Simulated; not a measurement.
# C₂H₈BNS: a spread of methods and bases, part 2 of 2

Gaussian basis; the settings change from run to run.

## 7. PBEsol/aug-cc-pVTZ

This run has unrestricted orbitals, atoms shaken by 0.03 Å, D4 dispersion.

in.yaml reads:

```yaml
crystal:
  periodic: [false, false, false]
  atoms:
    - {symbol: C, position_ang: [-1.006276, 0.144597, -0.747014]}
    - {symbol: N, position_ang: [0.131695, -0.171520, 0.045018]}
    - {symbol: C, position_ang: [0.541022, -1.473914, 0.073959]}
    - {symbol: B, position_ang: [0.829779, 0.798321, 0.875505]}
    - {symbol: S, position_ang: [0.473246, 2.534589, 1.038502]}
    - {symbol: H, position_ang: [-1.304685, 1.173457, -0.685791]}
    - {symbol: H, position_ang: [-0.779254, -0.120443, -1.825989]}
    - {symbol: H, position_ang: [-1.857814, -0.485385, -0.466478]}
    - {symbol: H, position_ang: [1.419272, -1.705261, 0.691568]}
    - {symbol: H, position_ang: [0.764857, -1.799549, -0.970326]}
    - {symbol: H, position_ang: [-0.302480, -2.141510, 0.385315]}
    - {symbol: H, position_ang: [1.711542, 0.440242, 1.475110]}
    - {symbol: H, position_ang: [-0.561308, 2.735637, 0.204794]}
basis:
  gaussian: {orbitals: aug-cc-pVTZ}
magnetization: {spin_polarized: true, initial_magnetization: 0}
hamiltonian: {xc: {name: PBEsol}, dispersion: d4}
output: {forces: true}
```

The run is started by

```sh
$ dft run in.yaml --threads 4 --pin off --events-out ev --progress --plain --max-ram 10444MiB
```

Output, shortened:

```text
Functional definition: PBEsol
  name "PBEsol"
  cite "Perdew et al., Phys. Rev. Lett. 100, 136406 (2008) doi:10.1103/PhysRevLett.100.136406"
  cite "Perdew, Burke & Ernzerhof, Phys. Rev. Lett. 77, 3865 (1996) doi:10.1103/PhysRevLett.77.3865"
  parent pbesol
[...]
1683 factors; their error is unknown
[...]
mean field -15162.45774867 eV, -557.2100447808 hartree, gradient 2.3e-5 eV, S^2 0.000000; 0 other end points of the search recorded, 0 dependent functions left out
[...]
reference -15162.45782436 eV, -557.2100475620 hartree; 24, 24 occupied and 394, 394 virtual orbitals, 1683 factors
Total energy: -15162.55044524 eV, -557.2134513167 hartree
Atom 0 at    -1.006276     0.144597    -0.747014 Å, force     0.344871    -1.407927    -1.339193 eV/Å
Atom 1 at     0.131695    -0.171520     0.045018 Å, force     0.882458     4.390852     2.209874 eV/Å
[...]
Atom 3 at     0.829779     0.798321     0.875505 Å, force    -2.429278    -0.746692    -2.265162 eV/Å
Atom 4 at     0.473246     2.534589     1.038502 Å, force     0.332081     0.722194     0.457165 eV/Å
Atom 5 at    -1.304685     1.173457    -0.685791 Å, force    -0.078519     0.800643     0.088517 eV/Å
Atom 6 at    -0.779254    -0.120443    -1.825989 Å, force    -0.256957     0.314118     0.524029 eV/Å
Atom 7 at    -1.857814    -0.485385    -0.466478 Å, force    -0.361176    -0.181636     0.154701 eV/Å
Atom 8 at     1.419272    -1.705261     0.691568 Å, force    -0.049971     0.361841     0.103506 eV/Å
Atom 9 at     0.764857    -1.799549    -0.970326 Å, force     0.168751    -0.238717     0.103377 eV/Å
Atom 10 at    -0.302480    -2.141510     0.385315 Å, force     0.254047    -0.037947     0.102228 eV/Å
Atom 11 at     1.711542     0.440242     1.475110 Å, force     1.657763    -0.670451     1.185908 eV/Å
Atom 12 at    -0.561308     2.735637     0.204794 Å, force    -0.303299    -0.107116    -0.263544 eV/Å
Dipole moment:    -0.259893    -0.305842    -0.275920 e Å
```

Wall time 9 s (4 threads of Intel Xeon Platinum 8488C, shared host); peak memory 1 GiB.

Largest force 4.994 eV/Å, dipole 2.34 D, ⟨S²⟩ 0.000.

## 8. BHLYP/def2-mTZVPP

Options: a point charge of 2.00 e beside it, D3(BJ) dispersion.

in.yaml reads:

```yaml
crystal:
  periodic: [false, false, false]
  atoms:
    - {symbol: C, position_ang: [-1.023472, 0.136199, -0.765798]}
    - {symbol: N, position_ang: [0.119303, -0.128280, 0.070833]}
    - {symbol: C, position_ang: [0.513891, -1.519455, 0.044019]}
    - {symbol: B, position_ang: [0.819679, 0.799835, 0.838991]}
    - {symbol: S, position_ang: [0.524428, 2.578812, 1.015610]}
    - {symbol: H, position_ang: [-1.323888, 1.179970, -0.706541]}
    - {symbol: H, position_ang: [-0.802723, -0.096664, -1.814147]}
    - {symbol: H, position_ang: [-1.877274, -0.479625, -0.460253]}
    - {symbol: H, position_ang: [1.377503, -1.673793, 0.688183]}
    - {symbol: H, position_ang: [0.775162, -1.832202, -0.974098]}
    - {symbol: H, position_ang: [-0.302917, -2.163780, 0.390662]}
    - {symbol: H, position_ang: [1.749831, 0.418430, 1.486586]}
    - {symbol: H, position_ang: [-0.529123, 2.745751, 0.200655]}
basis:
  gaussian: {orbitals: def2-mTZVPP, point_charges: [{charge: 2.00, position_ang: [6.491, 0.836, 0.687]}]}
hamiltonian: {xc: {name: BHLYP}, dispersion: d3bj}
```

Same command.

Output:

```text
Functional definition: BHLYP
  name "BHLYP"
  cite "Becke, J. Chem. Phys. 98, 1372 (1993) doi:10.1063/1.464304"
  cite "Becke, Phys. Rev. A 38, 3098 (1988) doi:10.1103/PhysRevA.38.3098"
  cite "Lee, Yang & Parr, Phys. Rev. B 37, 785 (1988) doi:10.1103/PhysRevB.37.785"
  parameter a = 0.5
  exchange = (1 - a)*b88_x + a*exact_x
  correlation = lyp_c
1575 factors; their error is unknown
mean field evaluation 1: about -15201.3198 eV, gradient 4.9e1 eV
mean field evaluation 2: about -15200.3490 eV, gradient 5.4e1 eV
mean field evaluation 4: about -15206.8862 eV, gradient 2.2e0 eV
mean field evaluation 8: about -15206.9032 eV, gradient 9.3e-2 eV
mean field evaluation 16: about -15207.0451 eV, gradient 8.2e-5 eV
mean field -15207.04512755 eV, -558.8486007320 hartree, gradient 8.2e-5 eV, S^2 0.000000; 0 other end points of the search recorded, 0 dependent functions left out
reference -15207.04530868 eV, -558.8486073885 hartree; 24, 24 occupied and 124, 124 virtual orbitals, 1575 factors
Total energy: -15207.42011081 eV, -558.8623811128 hartree
```

Wall time 1.5 s (4 threads of Intel Xeon Platinum 8488C, shared host); peak memory 0.29 GiB.

## 9. wB97X/6-31++G**

This run has unrestricted orbitals, coordinates scaled by 1.25.

in.yaml reads:

```yaml
crystal:
  periodic: [false, false, false]
  atoms:
    - {symbol: C, position_ang: [-1.279340, 0.170248, -0.957247]}
    - {symbol: N, position_ang: [0.149129, -0.160351, 0.088541]}
    - {symbol: C, position_ang: [0.642364, -1.899318, 0.055024]}
    - {symbol: B, position_ang: [1.024599, 0.999793, 1.048739]}
    - {symbol: S, position_ang: [0.655535, 3.223515, 1.269512]}
    - {symbol: H, position_ang: [-1.654860, 1.474962, -0.883177]}
    - {symbol: H, position_ang: [-1.003404, -0.120830, -2.267684]}
    - {symbol: H, position_ang: [-2.346592, -0.599531, -0.575317]}
    - {symbol: H, position_ang: [1.721878, -2.092241, 0.860228]}
    - {symbol: H, position_ang: [0.968952, -2.290252, -1.217622]}
    - {symbol: H, position_ang: [-0.378646, -2.704725, 0.488327]}
    - {symbol: H, position_ang: [2.187289, 0.523037, 1.858232]}
    - {symbol: H, position_ang: [-0.661404, 3.432189, 0.250819]}
basis:
  gaussian: {orbitals: "6-31++G**"}
magnetization: {spin_polarized: true, initial_magnetization: 0}
hamiltonian: {xc: {name: wB97X}}
output: {forces: true}
```

Same command.

Output, shortened:

```text
Functional definition: wB97X
  name "wB97X"
  cite "Chai & Head-Gordon, J. Chem. Phys. 128, 084106 (2008) doi:10.1063/1.2834918"
  cite "Becke, J. Chem. Phys. 107, 8554 (1997) doi:10.1063/1.475007"
[...]
  # The coefficients of nought are those of the uniform gas.
[...]
      + exact_x_lr(omega)
[...]
      + integral(e_c_pw_opposite_spin*poly(b97_u_opposite, 1, cos1, cos2, cos3, cos4))
1339 factors; integrals over basis functions are off by at most 9.6e-4 eV
381 factors; integrals over basis functions are off by at most 2.6e-5 eV
[...]
mean field -15194.45398183 eV, -558.3858846614 hartree, gradient 4.7e-5 eV, S^2 0.000000; 0 other end points of the search recorded, 0 dependent functions left out
[...]
reference -15194.45389960 eV, -558.3858816397 hartree; 24, 24 occupied and 123, 123 virtual orbitals, 1339 factors
Total energy: -15194.45389960 eV, -558.3858816397 hartree
[...]
Atom 3 at     1.024599     0.999793     1.048739 Å, force    -0.814530    -2.035648    -1.128081 eV/Å
Atom 4 at     0.655535     3.223515     1.269512 Å, force    -2.729781    -3.183844    -2.951181 eV/Å
Atom 5 at    -1.654860     1.474962    -0.883177 Å, force     1.571577    -4.500712    -0.040709 eV/Å
Atom 6 at    -1.003404    -0.120830    -2.267684 Å, force    -0.690674     0.954891     4.637600 eV/Å
Atom 7 at    -2.346592    -0.599531    -0.575317 Å, force     3.874426     2.577818    -1.109755 eV/Å
Atom 8 at     1.721878    -2.092241     0.860228 Å, force    -3.797628     0.965305    -2.761606 eV/Å
Atom 9 at     0.968952    -2.290252    -1.217622 Å, force    -1.171993     1.632419     4.344643 eV/Å
Atom 10 at    -0.378646    -2.704725     0.488327 Å, force     3.402708     3.040705    -1.445802 eV/Å
Atom 11 at     2.187289     0.523037     1.858232 Å, force    -3.053621     1.206524    -2.136171 eV/Å
Atom 12 at    -0.661404     3.432189     0.250819 Å, force     3.305422    -0.712944     2.513618 eV/Å
Dipole moment:    -0.263562    -0.596404    -0.351328 e Å
```

Run time: 7 s. Hardware: 4 threads of Intel Xeon Platinum 8488C, shared host; peak memory 0.7 GiB.

Largest force 5.128 eV/Å, dipole 3.56 D, ⟨S²⟩ 0.000.

## 10. wPBEh/aug-pcseg-2

in.yaml reads:

```yaml
crystal:
  periodic: [false, false, false]
  atoms:
    - {symbol: C, position_ang: [-1.023472, 0.136199, -0.765798]}
    - {symbol: N, position_ang: [0.119303, -0.128280, 0.070833]}
    - {symbol: C, position_ang: [0.513891, -1.519455, 0.044019]}
    - {symbol: B, position_ang: [0.819679, 0.799835, 0.838991]}
    - {symbol: S, position_ang: [0.524428, 2.578812, 1.015610]}
    - {symbol: H, position_ang: [-1.323888, 1.179970, -0.706541]}
    - {symbol: H, position_ang: [-0.802723, -0.096664, -1.814147]}
    - {symbol: H, position_ang: [-1.877274, -0.479625, -0.460253]}
    - {symbol: H, position_ang: [1.377503, -1.673793, 0.688183]}
    - {symbol: H, position_ang: [0.775162, -1.832202, -0.974098]}
    - {symbol: H, position_ang: [-0.302917, -2.163780, 0.390662]}
    - {symbol: H, position_ang: [1.749831, 0.418430, 1.486586]}
    - {symbol: H, position_ang: [-0.529123, 2.745751, 0.200655]}
basis:
  gaussian: {orbitals: aug-pcseg-2}
hamiltonian: {xc: {name: wPBEh}}
output: {forces: true}
```

Same command.

Output, shortened:

```text
Functional definition: wPBEh
  name "wPBEh"
  cite "Heyd, Scuseria & Ernzerhof, J. Chem. Phys. 118, 8207 (2003) doi:10.1063/1.1564060"
  cite "Krukau, Vydrov, Izmaylov & Scuseria, J. Chem. Phys. 125, 224106 (2006) doi:10.1063/1.2404663"
  cite "Heyd & Scuseria, J. Chem. Phys. 120, 7274 (2004) doi:10.1063/1.1668634"
  cite "Ernzerhof & Perdew, J. Chem. Phys. 109, 3313 (1998) doi:10.1063/1.476928"
  cite "Perdew, Burke & Ernzerhof, Phys. Rev. Lett. 77, 3865 (1996) doi:10.1103/PhysRevLett.77.3865"
  parent pbe
[...]
1611 factors; their error is unknown
194 factors; integrals over basis functions are off by at most 2.6e-6 eV
[...]
mean field -15201.67508859 eV, -558.6512554403 hartree, gradient 3.1e-5 eV, S^2 0.000000; 0 other end points of the search recorded, 0 dependent functions left out
[...]
Atom 3 at     0.819679     0.799835     0.838991 Å, force     0.021277    -0.073878    -0.000330 eV/Å
Atom 4 at     0.524428     2.578812     1.015610 Å, force    -0.001098     0.052026     0.010943 eV/Å
Atom 5 at    -1.323888     1.179970    -0.706541 Å, force     0.006919    -0.030831    -0.006092 eV/Å
Atom 6 at    -0.802723    -0.096664    -1.814147 Å, force    -0.011708     0.007311     0.039458 eV/Å
Atom 7 at    -1.877274    -0.479625    -0.460253 Å, force     0.031141     0.023648    -0.014813 eV/Å
Atom 8 at     1.377503    -1.673793     0.688183 Å, force    -0.032705    -0.003932    -0.026975 eV/Å
Atom 9 at     0.775162    -1.832202    -0.974098 Å, force    -0.010652     0.009517     0.041435 eV/Å
Atom 10 at    -0.302917    -2.163780     0.390662 Å, force     0.033998     0.023084    -0.014786 eV/Å
Atom 11 at     1.749831     0.418430     1.486586 Å, force    -0.027285     0.012590    -0.018572 eV/Å
Atom 12 at    -0.529123     2.745751     0.200655 Å, force    -0.009082     0.005191    -0.004183 eV/Å
Dipole moment:    -0.285331    -0.401245    -0.322084 e Å
```

It took 12 s on 4 threads of Intel Xeon Platinum 8488C, shared host; peak memory 2.1 GiB.

Largest force 0.077 eV/Å, dipole 2.83 D.

## 11. All runs side by side

| level | charge | multiplicity | geometry | functions | energy (eV) | time |
| --- | --- | --- | --- | --- | --- | --- |
| PBE0/ANO-RCC-VTZP | 0 | 1 | relaxed, point charge | 266 | -15232.470 | 4.3 s |
| wB97X-V/x2c-TZVPPall | 0 | 1 | relaxed | 278 | -15238.475 | 10 s |
| RPA/def2-TZVPP | 0 | 1 | relaxed | 278 | -15217.895 | 4.9 s |
| B2PLYP/6-31++G** | 0 | 1 | relaxed | 147 | -15198.807 | 16 s |
| B97/x2c-TZVPPall | 0 | 1 | relaxed | 278 | -15238.484 | 4.9 s |
| PBEsol/aug-cc-pVTZ | 0 | 1 | shaken | 418 | -15162.550 | 9 s |
| BHLYP/def2-mTZVPP | 0 | 1 | relaxed, point charge | 148 | -15207.420 | 1.5 s |
| wB97X/6-31++G** | 0 | 1 | scaled | 147 | -15194.454 | 7 s |
| wPBEh/aug-pcseg-2 | 0 | 1 | relaxed | 418 | -15201.675 | 12 s |

## 12. Outcome

The summary covers parts 1 to 2.

```
                                         quantity                     value
                                             runs                         9
                                         quickest  BHLYP/def2-mTZVPP, 1.5 s
                                          slowest    B2PLYP/6-31++G**, 16 s
spread of total energies, same state and geometry                   39.7 eV
                  dipole, same state and geometry            2.81 to 3.09 D
```

**Reading.** B2PLYP/6-31++G** took 11 times as long as BHLYP/def2-mTZVPP. The jobs differ in tasks and options as well as level. The totals spread over 40 eV; they can't be compared across methods or bases. Some of these runs are scalar-relativistic and others not, which shifts the totals of all-electron atoms past neon by eV; core potentials, where a basis has them, take the core out of the total altogether. At the PBE0-D4/def2-TZVP geometry and in the same state, runs without warnings or point charges leave forces up to 0.49 eV/Å (B2PLYP/6-31++G**), against 5.1 eV/Å where the atoms were moved. At that geometry and state the dipole changes by 10 % between the lowest and highest value.
